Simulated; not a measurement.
# CuCl: response to strain, part 2 of 2

Aim: deform CuCl (zz strain of +2 %) and compute stress, forces and field gradients with LAPW, PAW and all-electron datasets made for the crystal.

DFT PBE; a database cell (COD). «Crystal datasets» are all-electron PAW datasets made for this crystal. Earlier steps stand in the parts before.

### 5 All-electron PAW on datasets made for the crystal

Contents of input.yaml:

```yaml
crystal:
  lattice:
    - [0.0, 2.7101, 2.764302]
    - [2.7101, 0.0, 2.764302]
    - [2.7101, 2.7101, 0.0]
  atoms:
    - { symbol: Cu, position: [0.0, 0.0, 0.0] }
    - { symbol: Cl, position: [0.75, 0.75, 0.75] }
kpoints:
  mp_grid: { grid: [11, 11, 11] }
scf:
  occupations: { method: fermi_dirac, width: 0.03 }
hamiltonian:
  xc: pbe
  pseudopotentials: { kind: all_electron, datasets: crystal }
output:
  forces: true
  stress: true
  eigenvalues: true
  efg: { contact_densities: true }
```

Command:

```console
dft run input.yaml --threads 1 --pin off --max-ram 3072MiB --backend cpu --events-out ev --progress --plain --runs-dir out
```

The program printed:

```text
hamiltonian.pseudopotentials.datasets: crystal makes datasets for this crystal and solves the spheres of its atoms anew in each pass: cutoff 280.0 eV, the density's 1120.0 eV; for an error of 0.50 meV an atom under PBE, 1.0 meV for the cell; an energy difference from a run of another recipe may be off by several times the error for the cell, under r2SCAN by more, where some 0.1 meV an atom stays at smaller errors; Cl in spheres of 1.101 Å, 7 of its electrons in bands; Cu in spheres of 1.259 Å, 11 of its electrons in bands, 8 on its site; only band paths and densities of states list, in semicore columns, the levels of the semicore shells that are solved separately: 3s of Cu, 3p of Cu
Engine: dft
Pseudopotentials: kind: all_electron
Pseudopotential: Cu, paw, valence charge 19, recommended cutoff 280 eV (normal), Koelling and Harmon's equation, gaussian nucleus
Pseudopotential: Cl, paw, valence charge 7, recommended cutoff 280 eV (normal), Koelling and Harmon's equation, gaussian nucleus
Functional definition: PBE
  parameter kappa = 0.804
  parameter beta = 0.06672455060314922
  exchange = pbe_x(kappa = kappa, mu = beta*pi^2/3)
  correlation = pbe_c(beta = beta)
Crystal: 2 atoms, lattice volume = 40.606 Å³
Basis set: ecut = 280 eV, 427 PW (Γ), exchange–correlation on 48×48×48 points (8 copies of the dense FFT grid, shifted against one another)
Bands: 13, of which v1, the nominal top of the filled ones, is band 9 counted from 1 (8 counted from 0)
Symmetry: 8 space group operations
Space group: I-4m2 (ITA 119), of the structure as read, at distance tolerance 3.4e-5 Å
k-points: 126 of 1331 (time reversal used)
Non-local potential: Cu, projectors of the file, l = 0: 1, l = 1: 1, l = 2: 2
Non-local potential: Cl, projectors of the file, l = 0: 1, l = 1: 1, l = 2: 2
PAW form: soft (Blöchl's): semilocal exchange-correlation on the pseudo side does not see the compensation charge
PAW one-centre angular grid: Cu, 590 points (default); XC on its mesh's 1897 points in the sphere
PAW one-centre angular grid: Cl, 110 points (default); XC on its mesh's 1907 points in the sphere
Initial density: superposition of atomic densities (neutral atoms: chi_scale 0, normalization atom)
Initial wavefunctions: pseudopotential atomic-orbital guess
Functional: x = pbe(κ = 0.804, μ = 0.2195149727645171), c = pbe(β = 0.06672455060314922)
iter 1 solved again at ethr=4.52e-3 eV; its pass at ethr=1.00e-1 eV (dr2=8.14e-1 eV) is discarded
SCF iter   1: F=—  HF=-57593.254786 eV  |F-HF|=—  |Δ(HF+E_count)|=         —  Δρ=3.84e-2  dr2=7.64e-1  ethr=4.52e-3  ⟨swp⟩=3.1  Hψ=9407  notcnv=0
preconditioner: auto → none  [insulator: Δε(μ)=0.240 eV  Ē_g=9.927 eV  σ=0.030 eV  W_gap=0.92  n_scr=14 (ndim 8)  ℏωp=24.7 eV  f_vac=0.013  D(μ)=0.05/eV (n_scr^D=0)  ε∞_Penn≈7.2]
SCF iter   2: F=—  HF=-57593.287398 eV  |F-HF|=—  |Δ(HF+E_count)|=   3.26e-2  Δρ=3.26e-2  dr2=4.13e-1  ethr=4.24e-3  ⟨swp⟩=3.3  Hψ=4723  notcnv=0  defer=2
iter 3 solved again at ethr=1.86e-4 eV; its pass at ethr=2.29e-3 eV (dr2=3.35e-2 eV) is discarded
SCF iter   3: F=—  HF=-57593.079742 eV  |F-HF|=—  |Δ(HF+E_count)|=   2.08e-1  Δρ=1.02e-2  dr2=3.37e-2  ethr=1.86e-4  ⟨swp⟩=2.0  Hψ=8233  notcnv=0  defer=3
SCF iter   4: F=—  HF=-57593.078864 eV  |F-HF|=—  |Δ(HF+E_count)|=   8.79e-4  Δρ=2.18e-3  dr2=1.84e-3  ethr=1.86e-4  ⟨swp⟩=3.0  Hψ=3918  notcnv=0  defer=3
SCF iter   5: F=—  HF=-57593.080761 eV  |F-HF|=—  |Δ(HF+E_count)|=   1.90e-3  Δρ=4.65e-4  dr2=6.42e-5  ethr=1.02e-5  ⟨swp⟩=3.0  Hψ=3271  notcnv=0  defer=4
SCF iter   6: F=—  HF=-57593.080816 eV  |F-HF|=—  |Δ(HF+E_count)|=   5.49e-5  Δρ=2.21e-4  dr2=1.17e-5  ethr=3.56e-7  ⟨swp⟩=3.0  Hψ=4021  notcnv=0  defer=1
SCF iter   7: F=—  HF=-57593.080832 eV  |F-HF|=—  |Δ(HF+E_count)|=   1.65e-5  Δρ=3.04e-5  dr2=3.01e-7  ethr=6.48e-8  ⟨swp⟩=3.0  Hψ=3201  notcnv=0  defer=1
SCF iter   8: F=-57593.080833 eV  HF=-57593.080833 eV  |F-HF|=3.05e-9  |Δ(HF+E_count)|=   6.59e-7  Δρ=3.42e-6  dr2=2.06e-9  ethr=1.67e-9  ⟨swp⟩=3.4  Hψ=3965  notcnv=0  defer=1
SCF 1 converged in 8 iterations: F = -57593.080832 eV  dr2 = 2.06e-9
  Residual-converged pass: ⟨swp⟩=4.0  Hψ=4369  notcnv=0  max |occ|·‖R‖ = 5.2e-6 eV (tolerance 5.3e-6 eV)  dr2=2.19e-9  dr2_onsite=1.60e-8  max |Δocc| = 1.1e-12
SCF converged after 8 iterations
Free energy (F): -57593.080832 eV
Harris-Foulkes:  -57593.080832 eV  (|F-HF|=3.05e-9)
Internal energy: -57593.080831 eV  (E = F + TS)
E sigma→0 (E₀):  -57593.080831 eV
Entropy (-TS):   -0.000001 eV (-0.000 meV/atom)
Past the cutoff: the bands carry plane waves up to 1.75 times it, of which those up to 1.5 times it add -0.000354 eV an atom, each by itself; the spheres take 0.000387 eV an atom off the energy for waves past 1.75 times it
By the cutoff:   a pressure is off by up to 0.008 GPa (1.2 times the spheres' own share and the shells' term, over an atom's volume, and 0.004 GPa: a bound that held against runs at twice the plane waves)
Past the cutoffs: a stress includes 0.0031 GPa for waves and charges beyond them, in addition to the slope of what the spheres take
In the spheres:  the bands' charges fall short by 4.9e-7 e at most (sound up to 1e-3), those of shells solved beside the bands by 5.1e-8 e (sound up to 5e-4)
Fermi energy:    7.649751 eV
--- Per-component energies (eV) ---
  The terms above E_closure are by the made datasets' own strengths, without shells solved beside the bands.
--- Forces (eV/Å), atoms counted from 1 ---
  atom   1  Cu    -0.00000000    -0.00000000    -0.00000000
  atom   2  Cl     0.00000000     0.00000000    -0.00000000
  max |Σ_I F_I| component: 1.15e-16 eV/Å
--- Stress (GPa, compression-positive) ---
       -0.709069      -0.000000      -0.000000
        0.000000      -0.709069      -0.000000
       -0.000000      -0.000000      -0.973599
  P = ⅓ Tr σ = -0.7972 GPa (-7.972 kbar)
  It holds what live shells' own plane waves past their cutoff add
--- PAW observables at the nuclei: V_zz in 10²¹ V/m², potentials from the cell's mean, atoms counted from 1 ---
  atom   1  Cu V_zz =    -0.187731   η = 0.0000   by run symmetry: allowed
            electrostatic potential = -3753.871192 V   contact ρ = 147606.463952 e/Å³
  atom   2  Cl V_zz =    +0.451826   η = 0.0000   by run symmetry: allowed
            electrostatic potential = -1774.272605 V   contact ρ = 24119.508099 e/Å³
--- Band table (eV; the first three rows and the last of 126) ---
  k-point 0: bands = ["-9.5418", "2.5160", "2.5485", "2.5485", "5.9468", "5.9713", "7.3480", "7.3729", "7.3729", "7.8617", "14.0059"]
  k-point 1: bands = ["-9.5107", "2.3718", "2.5280", "2.5521", "5.9426", "5.9655", "7.1308", "7.3211", "7.3354", "8.2613", "13.8215"]
  k-point 2: bands = ["-9.4255", "1.9727", "2.5260", "2.5610", "5.9385", "5.9563", "6.8088", "7.2220", "7.2335", "8.9716", "13.4659"]
  k-point 125: bands = ["-8.9996", "0.9335", "2.3509", "2.4570", "5.8111", "6.0148", "6.1143", "6.3612", "6.3623", "11.0200", "11.9424"]
```

Run time: 35 s. Hardware: 1 thread of Arm Neoverse N1, shared host; peak memory 0.67 GiB.

In short: pressure -0.80 GPa; gap on the k mesh 0.49 eV (an odd mesh misses the zone boundary); Vzz Cu1 -0.19 (η = 0.00), Cl2 0.45 (η = 0.00) (10²¹ V/m²).

### 6 Side by side

Stress (GPa, compression positive):

| method | xx | yy | zz | yz | xz | xy |
| --- | --- | --- | --- | --- | --- | --- |
| LAPW | -0.71 | -0.71 | -0.97 | 0.00 | 0.00 | 0.00 |
| PAW | -0.74 | -0.74 | -1.01 | 0.00 | 0.00 | 0.00 |
| crystal datasets | -0.71 | -0.71 | -0.97 | 0.00 | 0.00 | 0.00 |

```
          method  pressure (GPa)  gap on the k mesh (eV)  Vzz Cu1 (10²¹ V/m²)  Vzz Cl2 (10²¹ V/m²)  SCF cycles, all passes
            LAPW           -0.80                    0.49                    –                    –                       8
             PAW           -0.83                    0.49                -0.19                 0.45                       7
crystal datasets           -0.80                    0.49                -0.19                 0.45                       8
```

### 7 Summary of results

The summary covers parts 1 to 2.

```
                                 quantity                                              value
                                 pressure  LAPW -0.80, PAW -0.83, crystal datasets -0.80 GPa
largest shear or deviatoric stress (LAPW)                                           0.18 GPa
```

The largest part of the stress beyond the pressure is 0.18 GPa in size, in the zz component; the atoms are carried along and not relaxed. No run of the undeformed cell stands beside it, so the pressure holds what the given cell had before the change. PAW: stress within 0.03 GPa of LAPW. Crystal datasets: stress within 0.01 GPa of LAPW.
